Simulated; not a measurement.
**CH5AlCl2Se: reading failed and doubtful runs**

3 inputs were typed for CH5AlCl2Se. Each is run as it stands; the log then has to tell whether the result can be used.

The runs use an electronic-structure code, Gaussian basis; the settings change from run to run.

## (1) The geometry

The geometry comes from an earlier relaxation with PBE0-D4 in a triple-zeta def2 set; it is a stationary point, not always the lowest conformer.

SMILES `[CH3][Al-]([Cl])([Cl])[SeH2+]`, 10 atoms, charge 0, spin multiplicity 1.

Atoms are counted from 1 here; the program's logs count them from 0.

Bond lengths: C1–Al2 1.940 Å, C1–H6 1.094 Å, C1–H7 1.093 Å, C1–H8 1.093 Å, Al2–Cl3 2.123 Å, Al2–Cl4 2.123 Å, Al2–Se5 2.650 Å, Se5–H9 1.470 Å, Se5–H10 1.470 Å. Angles: Al2–C1–H6 110.0°, Al2–C1–H7 111.9°, Al2–C1–H8 111.9°, H6–C1–H7 107.2°, H6–C1–H8 107.2°, H7–C1–H8 108.5°, C1–Al2–Cl3 118.8°, C1–Al2–Cl4 118.8°, C1–Al2–Se5 105.5°, Cl3–Al2–Cl4 115.5°, Cl3–Al2–Se5 95.3°, Cl4–Al2–Se5 95.3°, Al2–Se5–H9 97.2°, Al2–Se5–H10 97.2°, H9–Se5–H10 91.7°.

Coordinates:

```mol
CH5AlCl2Se
  3D, bonds by distance, orders not assigned

 10  9  0  0  0  0  0  0  0  0999 V2000
   -1.3420   -0.6197   -0.0162 C   0  0
    0.5734   -0.7856   -0.2787 Al  0  0
    1.7206   -1.8153    1.1816 Cl  0  0
    1.3311   -0.8678   -2.2605 Cl  0  0
    1.5727    1.6077    0.2664 Se  0  0
   -1.8320   -1.5759   -0.2245 H   0  0
   -1.5895   -0.3465    1.0132 H   0  0
   -1.7820    0.1227   -0.6874 H   0  0
    0.8317    1.8363    1.5153 H   0  0
    0.5991    2.3929   -0.5063 H   0  0
  1  2  8  0
  2  3  8  0
  2  4  8  0
  2  5  8  0
  1  6  8  0
  1  7  8  0
  1  8  8  0
  5  9  8  0
  5 10  8  0
M  END
```

## (2) Try 1

in.yaml

```yaml
crystal:
  periodic: [false, false, false]
  atoms:
    - {symbol: C, position_ang: [-1.341958, -0.619713, -0.016151]}
    - {symbol: Al, position_ang: [0.573380, -0.785630, -0.278674]}
    - {symbol: Cl, position_ang: [1.720592, -1.815291, 1.181590]}
    - {symbol: Cl, position_ang: [1.331134, -0.867808, -2.260522]}
    - {symbol: Se, position_ang: [1.572657, 1.607747, 0.266403]}
    - {symbol: H, position_ang: [-1.831998, -1.575937, -0.224498]}
    - {symbol: H, position_ang: [-1.589455, -0.346505, 1.013188]}
    - {symbol: H, position_ang: [-1.782037, 0.122701, -0.687412]}
    - {symbol: H, position_ang: [0.831653, 1.836282, 1.515342]}
    - {symbol: H, position_ang: [0.599130, 2.392854, -0.506264]}
basis:
  gaussian: {orbitals: LANL2DZ, nuclear_model: gaussian, point_charges: [{charge: 0.50, position_ang: [4.710, -0.579, 0.082]}]}
hamiltonian: {xc: {name: PBE-QIDH}}
output: {forces: true}
```

On the command line:

```console
dft run in.yaml --threads 4 --pin off --events-out ev --progress --plain --max-ram 11315MiB
```

Standard output:

```text
Error: <dir> can't be read: No such file or directory (os error 2)
```

Wall time 0.05 s (4 threads of Intel Xeon Platinum 8488C, shared host).

What is wrong: Nothing was computed: the input was turned down at the start. Its message: «<dir> can't be read: No such file or directory (os error 2)» No basis of that name is known. Fix: choose a basis that the program's library holds for every element.

## (3) Try 2

in.yaml

```yaml
crystal:
  periodic: [false, false, false]
  atoms:
    - {symbol: C, position_ang: [-1.422351, -0.734814, -0.021314]}
    - {symbol: Al, position_ang: [0.538984, -0.712286, -0.417697]}
    - {symbol: Cl, position_ang: [1.807293, -1.936959, 1.332847]}
    - {symbol: Cl, position_ang: [1.340036, -0.825973, -2.300092]}
    - {symbol: Se, position_ang: [1.651622, 1.405932, 0.195978]}
    - {symbol: H, position_ang: [-1.919778, -1.587858, -0.219640]}
    - {symbol: H, position_ang: [-1.458877, -0.256367, 1.017439]}
    - {symbol: H, position_ang: [-1.789762, 0.096055, -0.685115]}
    - {symbol: H, position_ang: [0.716195, 1.787675, 1.626331]}
    - {symbol: H, position_ang: [0.458742, 2.451932, -0.501842]}
basis:
  gaussian: {orbitals: x2c-TZVPPall}
total_charge: -2
hamiltonian: {xc: {name: B3LYP5}}
accuracy: high
output: {forces: true}
```

Launched as before.

Standard output (excerpt; [...] marks lines left out):

```text
Functional definition: B3LYP5
  name "B3LYP5"
  cite "Stephens, Devlin, Chabalowski & Frisch, J. Phys. Chem. 98, 11623 (1994) doi:10.1021/j100096a001"
  cite "Becke, Phys. Rev. A 38, 3098 (1988) doi:10.1103/PhysRevA.38.3098"
  cite "Lee, Yang & Parr, Phys. Rev. B 37, 785 (1988) doi:10.1103/PhysRevB.37.785"
  cite "Vosko, Wilk & Nusair, Can. J. Phys. 58, 1200 (1980) doi:10.1139/p80-159"
[...]
4528 factors; integrals over basis functions are off by at most 4.8e-8 eV
[...]
mean field -98964.02147103 eV, -3636.8607088374 hartree, gradient 2.6e-8 eV, S^2 0.000000; 5 other end points of the search recorded, 0 dependent functions left out
[...]
reference -98964.02151522 eV, -3636.8607104613 hartree; 47, 47 occupied and 228, 228 virtual orbitals, 4528 factors
Total energy: -98964.02151522 eV, -3636.8607104613 hartree
Relativity: scalar
Atom 0 at    -1.422351    -0.734814    -0.021314 Å, force     2.478779     4.603138     0.654090 eV/Å
Atom 1 at     0.538984    -0.712286    -0.417697 Å, force     0.076840     0.041750     2.866878 eV/Å
Atom 2 at     1.807293    -1.936959     1.332847 Å, force    -0.513739    -0.111045    -0.515691 eV/Å
Atom 3 at     1.340036    -0.825973    -2.300092 Å, force     0.563613    -0.638534    -2.498410 eV/Å
Atom 4 at     1.651622     1.405932     0.195978 Å, force    -0.195840     0.411223    -0.124202 eV/Å
Atom 5 at    -1.919778    -1.587858    -0.219640 Å, force    -1.885732    -2.923825    -0.167042 eV/Å
Atom 6 at    -1.458877    -0.256367     1.017439 Å, force    -0.341455    -0.984324    -0.840158 eV/Å
Atom 7 at    -1.789762     0.096055    -0.685115 Å, force     0.014540    -0.510162     0.248908 eV/Å
Atom 8 at     0.716195     1.787675     1.626331 Å, force    -0.175140    -0.065849     1.070425 eV/Å
Atom 9 at     0.458742     2.451932    -0.501842 Å, force    -0.021866     0.177627    -0.694799 eV/Å
Dipole moment:     0.560191    -0.414666    -0.565359 e Å
```

Run time: 76 s. Hardware: 4 threads of Intel Xeon Platinum 8488C, shared host; peak memory 2.3 GiB.

Diagnosis: It ended without an error, which proves nothing about the input. The charge is far from anything that the molecule holds. Its coordinates are also moved off the relaxed structure (shortest distance 1.01 Å, against 1.09 Å), and have to be restored too. It asks for charge -2; the species has 0. Its energy belongs to another ion. Cure: type the charge that the molecule really has.

## (4) Try 3

in.yaml

```yaml
crystal:
  periodic: [false, false, false]
  atoms:
    - {symbol: C, position_ang: [-1.325095, -0.625882, -0.006873]}
    - {symbol: Al, position_ang: [0.600761, -0.773378, -0.299081]}
    - {symbol: Cl, position_ang: [1.726168, -1.800461, 1.209339]}
    - {symbol: Cl, position_ang: [1.338507, -0.873706, -2.211860]}
    - {symbol: Se, position_ang: [1.607015, 1.575801, 0.250286]}
    - {symbol: H, position_ang: [-1.880782, -1.627250, -0.227666]}
    - {symbol: H, position_ang: [-1.632719, -0.348256, 0.984317]}
    - {symbol: H, position_ang: [-1.768005, 0.136804, -0.668454]}
    - {symbol: H, position_ang: [0.805446, 1.834546, 1.529050]}
    - {symbol: H, position_ang: [0.619268, 2.414435, -0.504384]}
basis:
  gaussian: {orbitals: aug-cc-pVDZ}
total_charge: -2
hamiltonian: {xc: {name: B3LYP5}}
```

The command is unchanged.

Standard output (excerpt; [...] marks lines left out):

```text
Functional definition: B3LYP5
  name "B3LYP5"
  cite "Stephens, Devlin, Chabalowski & Frisch, J. Phys. Chem. 98, 11623 (1994) doi:10.1021/j100096a001"
  cite "Becke, Phys. Rev. A 38, 3098 (1988) doi:10.1103/PhysRevA.38.3098"
  cite "Lee, Yang & Parr, Phys. Rev. B 37, 785 (1988) doi:10.1103/PhysRevB.37.785"
  cite "Vosko, Wilk & Nusair, Can. J. Phys. 58, 1200 (1980) doi:10.1139/p80-159"
[...]
2062 factors; their error is unknown
[...]
mean field -98104.43081075 eV, -3605.2713347236 hartree, gradient 1.6e-5 eV, S^2 0.000000; 10 other end points of the search recorded, 0 dependent functions left out
reference -98104.43107493 eV, -3605.2713444320 hartree; 47, 47 occupied and 138, 138 virtual orbitals, 2062 factors
Total energy: -98104.43107493 eV, -3605.2713444320 hartree
```

Wall time 36 s (4 threads of Intel Xeon Platinum 8488C, shared host); peak memory 1.1 GiB.

What is wrong: The run converged, but a converged run isn't a right one. The charge is far from anything that the molecule holds. Its coordinates are also moved off the relaxed structure (shortest distance 1.07 Å, against 1.09 Å), and have to be restored too. It asks for charge -2; the species has 0. Its energy belongs to another ion. Cure: type the charge that the molecule really has.

## (5) How the tries ended

| try | level | ended | cause | time |
| --- | --- | --- | --- | --- |
| 1 | PBE-QIDH/LANL2DZ | refused | no basis of that name is known | 0.05 s |
| 2 | B3LYP5/x2c-TZVPPall | converged | the charge is far from anything that the molecule holds | 76 s |
| 3 | B3LYP5/aug-cc-pVDZ | converged | the charge is far from anything that the molecule holds | 36 s |

In words: 1 refused, 2 converged. A refusal costs next to no computing time. The dangerous case is the input that converges on a wrong geometry, charge, spin, basis or grid: often only a look at the input shows it.

A small anion of this charge may not be bound in the gas phase; the finite basis can hold electrons that would leave.
